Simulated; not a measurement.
# Ti: a line through an energy map, part 2 of 2

How does the energy of Ti (P6/mmm, No. 191; 3 atoms in the cell) vary with equal normal strain along x, y and z, at amplitude of mode 6 (171 cm⁻¹) = −0.131 Å?

DFT LDA, scalar-relativistic, plane waves, PAW. Earlier steps stand in the parts before.

## (6) The run at (−0.131 Å, 0.00 %)

Contents of input.yaml:

```yaml
crystal:
  lattice:
    - [4.4510581778, 0.0, 0.0]
    - [-2.2255290889, 3.8547294557, 0.0]
    - [0.0, 0.0, 2.770439276]
  atoms:
    - { symbol: Ti, position: [-0.0170310266, -0.0340620533, 0.0] }
    - { symbol: Ti, position: [0.3418488466, 0.6836976933, 0.5] }
    - { symbol: Ti, position: [0.67518218, 0.35036436, 0.5] }
basis:
  ecutwfc: 520.0
kpoints:
  mp_grid: { grid: [12, 12, 14] }
hamiltonian:
  xc: lda
  pseudopotentials: { kind: paw, paw: { folder: soft_1 } }
scf:
  occupations: { method: gaussian, width: 0.15 }
output:
  forces: true
  stress: true
  eigenvalues: true
```

On the command line:

```bash
dft run input.yaml --threads 2 --pin off --max-ram 4096MiB --backend cpu --events-out ev --progress --plain --runs-dir out
```

Log, shortened:

```text
[...]
SCF converged after 8 iterations
Free energy (F): -7350.938150 eV
[...]
E sigma→0 (E₀):  -7350.923011 eV
Entropy (-TS):   -0.030278 eV (-10.093 meV/atom)
Fermi energy:    14.327578 eV
[...]
--- Forces (eV/Å), atoms counted from 1 ---
  atom   1  Ti     0.00000000     0.89175664     0.00000000
  atom   2  Ti     0.00000000    -0.29436882     0.00000000
  atom   3  Ti     0.00000000    -0.59742100     0.00000000
[...]
--- Stress (GPa, compression-positive) ---
        1.174481       0.000000       0.000000
        0.000000       2.262506       0.000000
        0.000000       0.000000       0.070746
  P = ⅓ Tr σ = 1.1692 GPa (11.692 kbar)
--- Band table (eV; the first three rows and the last of 344) ---
  k-point 0: bands = ["-41.7632", "-41.5183", "-41.3122", "-18.5321", "-18.5227", "-18.3250", "-18.3230", "-17.9936", "-17.7414", "-17.6638", "-17.6224", "-17.6163", "8.2059", "12.0968", "13.5282", "13.5446", "13.8170", "13.8180", "14.3853", "15.1837", "15.6958", "15.8019"]
[...]
```

Run time: 45 s. Hardware: 2 threads of Arm Neoverse N1, shared host; peak memory 0.69 GiB.

On the map this point reads 78 meV.

## (7) Grid point (−0.131 Å, 0.83 %)

Edit input.yaml of step 6 so:

```diff
@@ -2,5 +2,5 @@
   lattice:
-    - [4.4510581778, 0.0, 0.0]
-    - [-2.2255290889, 3.8547294557, 0.0]
-    - [0.0, 0.0, 2.770439276]
+    - [4.4880019607, 0.0, 0.0]
+    - [-2.2440009803, 3.8867237102, 0.0]
+    - [0.0, 0.0, 2.793433922]
   atoms:
@@ -22 +22,5 @@
   eigenvalues: true
+  write_density: true
+  write_potential: true
+  elf: true
+  volumetric_format: npy
```

On the command line:

```bash
dft run input.yaml --threads 2 --pin off --max-ram 4096MiB --backend cpu --events-out ev --progress --plain --runs-dir out
```

Log, shortened:

```text
[...]
SCF converged after 8 iterations
Free energy (F): -7350.935143 eV
[...]
E sigma→0 (E₀):  -7350.919790 eV
Entropy (-TS):   -0.030705 eV (-10.235 meV/atom)
Fermi energy:    13.916553 eV
[...]
--- Forces (eV/Å), atoms counted from 1 ---
  atom   1  Ti     0.00000000     0.79931462     0.00000000
  atom   2  Ti    -0.00000000    -0.25956469     0.00000000
  atom   3  Ti    -0.00000000    -0.53978670     0.00000000
[...]
--- Stress (GPa, compression-positive) ---
       -1.886203       0.000000       0.000000
        0.000000      -0.779269       0.000000
        0.000000       0.000000      -3.090202
  P = ⅓ Tr σ = -1.9186 GPa (-19.186 kbar)
--- Band table (eV; the first three rows and the last of 344) ---
  k-point 0: bands = ["-42.2161", "-41.9777", "-41.7840", "-18.9611", "-18.9520", "-18.7673", "-18.7661", "-18.4616", "-18.2249", "-18.1499", "-18.1074", "-18.1014", "7.8351", "11.7612", "13.1276", "13.1442", "13.4032", "13.4041", "13.9642", "14.7544", "15.2540", "15.3567"]
[...]
```

It took 62 s on 2 threads of Arm Neoverse N1, shared host; peak memory 0.69 GiB.

Axes a, b and c in the maps are those of this run's conventional cell (a, b, c = 2.793, 4.488, 7.773 Å).

Density in a lattice plane of the grid's cell (edges 4.49 and 7.77 Å, at 0.500 of the third edge), which holds Ti.

Ten even steps from '0' (0.18 e/Å³) to '9' (12.14 e/Å³):
```
00000000000000
00000035300000
00000279720000
00000147410000
21000001000001
96100000000016
96100000000016
21000000000001
00000000000000
00000000000000
00000000000000
53000000000003
97200000000027
74100000000014
10000012100000
00000169610000
00000169610000
00000012100000
00000000000000
00000000000000
```
Columns run along the first of these edges and rows up along the second, over one cell in 14 and 20 even steps from the bottom left corner. Atoms in the plane (fractional): Ti at (0.00, 0.34), Ti at (0.50, 0.84), Ti at (0.00, 0.68), Ti at (0.50, 0.18).

ELF in the same plane.

Ten even steps from '0' (0.10) to '9' (0.75):
```
23673123213763
77851599951587
66732897982376
11111799971111
87300157510037
89811111121189
89712666662179
97315776775138
00157632367510
00377520257730
32137632367312
99515877785159
79823766673289
99711111111179
75100378730015
11211898981111
66621798971266
67751389731577
23675100015763
02577300037752
```
Columns run along the first of these edges and rows up along the second, over one cell in 14 and 20 even steps from the bottom left corner. Atoms in the plane (fractional): Ti at (0.00, 0.34), Ti at (0.50, 0.84), Ti at (0.00, 0.68), Ti at (0.50, 0.18).

Both are smooth fields of the valence electrons: close to the nuclei they are not physical.

Outside the cores ELF peaks at 0.78 between the atoms, 1.9 Å from Ti.

That is 81 meV from the zero.

## (8) Point (−0.131 Å, 1.67 %)

Edit input.yaml of step 7 so:

```diff
@@ -2,5 +2,5 @@
   lattice:
-    - [4.4880019607, 0.0, 0.0]
-    - [-2.2440009803, 3.8867237102, 0.0]
-    - [0.0, 0.0, 2.793433922]
+    - [4.5253908494, 0.0, 0.0]
+    - [-2.2626954247, 3.9191034376, 0.0]
+    - [0.0, 0.0, 2.8167056119]
   atoms:
@@ -22,5 +22 @@
   eigenvalues: true
-  write_density: true
-  write_potential: true
-  elf: true
-  volumetric_format: npy
```

On the command line:

```bash
dft run input.yaml --threads 2 --pin off --max-ram 4096MiB --backend cpu --events-out ev --progress --plain --runs-dir out
```

Log, shortened:

```text
Warning: <dir> the record states the generating functional pbe (its physics header spells it `PBE`), which answers neither for hamiltonian.xc's functional nor for the lda family's — results may be inconsistent (PPs are generated against a specific XC)
Warning: RAYON_NUM_THREADS=2 ignored (pool sized by the plan → 2); use --threads N
[...]
[... 3 set-up lines as earlier in the session ...]
[...]
Crystal: 3 atoms, lattice volume = 49.956 Å³
Basis set: ecut = 520 eV, 1349 PW (Γ)
Bands: 22, of which v1, the nominal top of the filled ones, is band 18 counted from 1 (17 counted from 0)
[... 1 set-up line as earlier in the session ...]
Space group: Amm2 (ITA 38), of the structure as read, at distance tolerance 3.7e-5 Å
k-points: 344 of 2016 (time reversal used)
[...]
SCF iter   1: F=—  HF=-7351.649049 eV  |F-HF|=—  |Δ(HF+E_count)|=         —  Δρ=6.32e-2  dr2=2.30e0  ethr=3.10e-3  ⟨swp⟩=3.1  Hψ=26008  notcnv=0
[...]
SCF iter   8: F=-7350.909365 eV  HF=-7350.909365 eV  |F-HF|=2.19e-8  |Δ(HF+E_count)|=   1.15e-6  Δρ=8.43e-6  dr2=3.16e-8  ethr=2.78e-10  ⟨swp⟩=3.2  Hψ=31321  notcnv=0
[...]
SCF converged after 8 iterations
Free energy (F): -7350.909365 eV
[...]
E sigma→0 (E₀):  -7350.893769 eV
Entropy (-TS):   -0.031192 eV (-10.397 meV/atom)
Fermi energy:    13.512811 eV
[...]
--- Forces (eV/Å), atoms counted from 1 ---
  atom   1  Ti     0.00000000     0.70925116     0.00000000
  atom   2  Ti     0.00000000    -0.22571310     0.00000000
  atom   3  Ti     0.00000000    -0.48357432     0.00000000
[...]
--- Stress (GPa, compression-positive) ---
       -4.699658       0.000000       0.000000
        0.000000      -3.579904       0.000000
        0.000000       0.000000      -5.979689
  P = ⅓ Tr σ = -4.7531 GPa (-47.531 kbar)
--- Band table (eV; the first three rows and the last of 344) ---
  k-point 0: bands = ["-42.6635", "-42.4295", "-42.2482", "-19.3862", "-19.3774", "-19.2029", "-19.2025", "-18.9223", "-18.6999", "-18.6275", "-18.5838", "-18.5779", "7.4750", "11.4306", "12.7348", "12.7515", "12.9981", "12.9990", "13.5507", "14.3321", "14.8193", "14.9186"]
[...]
```

Wall time 46 s (2 threads of Arm Neoverse N1, shared host); peak memory 0.71 GiB.

Energy on the map's scale: 107 meV.

## (9) Grid point (−0.131 Å, 2.50 %)

Edit input.yaml of step 8 so:

```diff
@@ -2,5 +2,5 @@
   lattice:
-    - [4.5253908494, 0.0, 0.0]
-    - [-2.2626954247, 3.9191034376, 0.0]
-    - [0.0, 0.0, 2.8167056119]
+    - [4.5623346322, 0.0, 0.0]
+    - [-2.2811673161, 3.9510976921, 0.0]
+    - [0.0, 0.0, 2.8397002579]
   atoms:
```

On the command line:

```bash
dft run input.yaml --threads 2 --pin off --max-ram 4096MiB --backend cpu --events-out ev --progress --plain --runs-dir out
```

Log, shortened:

```text
[...]
SCF converged after 8 iterations
Free energy (F): -7350.862826 eV
[...]
E sigma→0 (E₀):  -7350.846964 eV
Entropy (-TS):   -0.031724 eV (-10.575 meV/atom)
Fermi energy:    13.125537 eV
[...]
--- Forces (eV/Å), atoms counted from 1 ---
  atom   1  Ti     0.00000000     0.62375571     0.00000000
  atom   2  Ti     0.00000000    -0.19361497     0.00000000
  atom   3  Ti     0.00000000    -0.43015331     0.00000000
[...]
--- Stress (GPa, compression-positive) ---
       -7.218548       0.000000       0.000000
        0.000000      -6.092093       0.000000
        0.000000       0.000000      -8.550531
  P = ⅓ Tr σ = -7.2871 GPa (-72.871 kbar)
--- Band table (eV; the first three rows and the last of 344) ---
  k-point 0: bands = ["-43.0950", "-42.8636", "-42.6943", "-19.7973", "-19.7887", "-19.6219", "-19.6216", "-19.3650", "-19.1554", "-19.0858", "-19.0407", "-19.0349", "7.1332", "11.1125", "12.3588", "12.3754", "12.6107", "12.6118", "13.1542", "13.9265", "14.4016", "14.4977"]
[...]
```

It took 47 s on 2 threads of Arm Neoverse N1, shared host; peak memory 0.72 GiB.

Energy on the map's scale: 153 meV.

## (10) What came out

This closing draws on all 2 parts.

```
equal normal strain along x, y and z (%)  step  energy (meV)  slope (meV per %)  pressure (GPa)  largest force on an atom (eV/Å)
                                   −2.50     3           219               −105            12.4                             1.19
                                   −1.67     4           146                −72             8.3                             1.09
                                   −0.83     5            99                −40             4.6                             0.99
                                    0.00     6            78                −10             1.2                             0.89
                                    0.83     7            81                 17            −1.9                             0.80
                                    1.67     8           107                 44            −4.8                             0.71
                                    2.50     9           153                 68            −7.3                             0.62
```

Energies count from the relaxed high-symmetry cell. Slopes come from the forces (and the stress, where the cell changes), not from differences of energies.

Along the line the energy is lowest at 0.00 %, 78 meV from the zero. Energies and slopes round the minimum, fitted together, put the minimum at 0.303 %, with a curvature of about 34 meV per %². The highest point computed, at −2.50 %, lies 141 meV above the lowest. This is one cut through a surface in two coordinates; the map's lowest point lies off it. A rigid map gives upper bounds: relaxing the other coordinates can only lower a point.
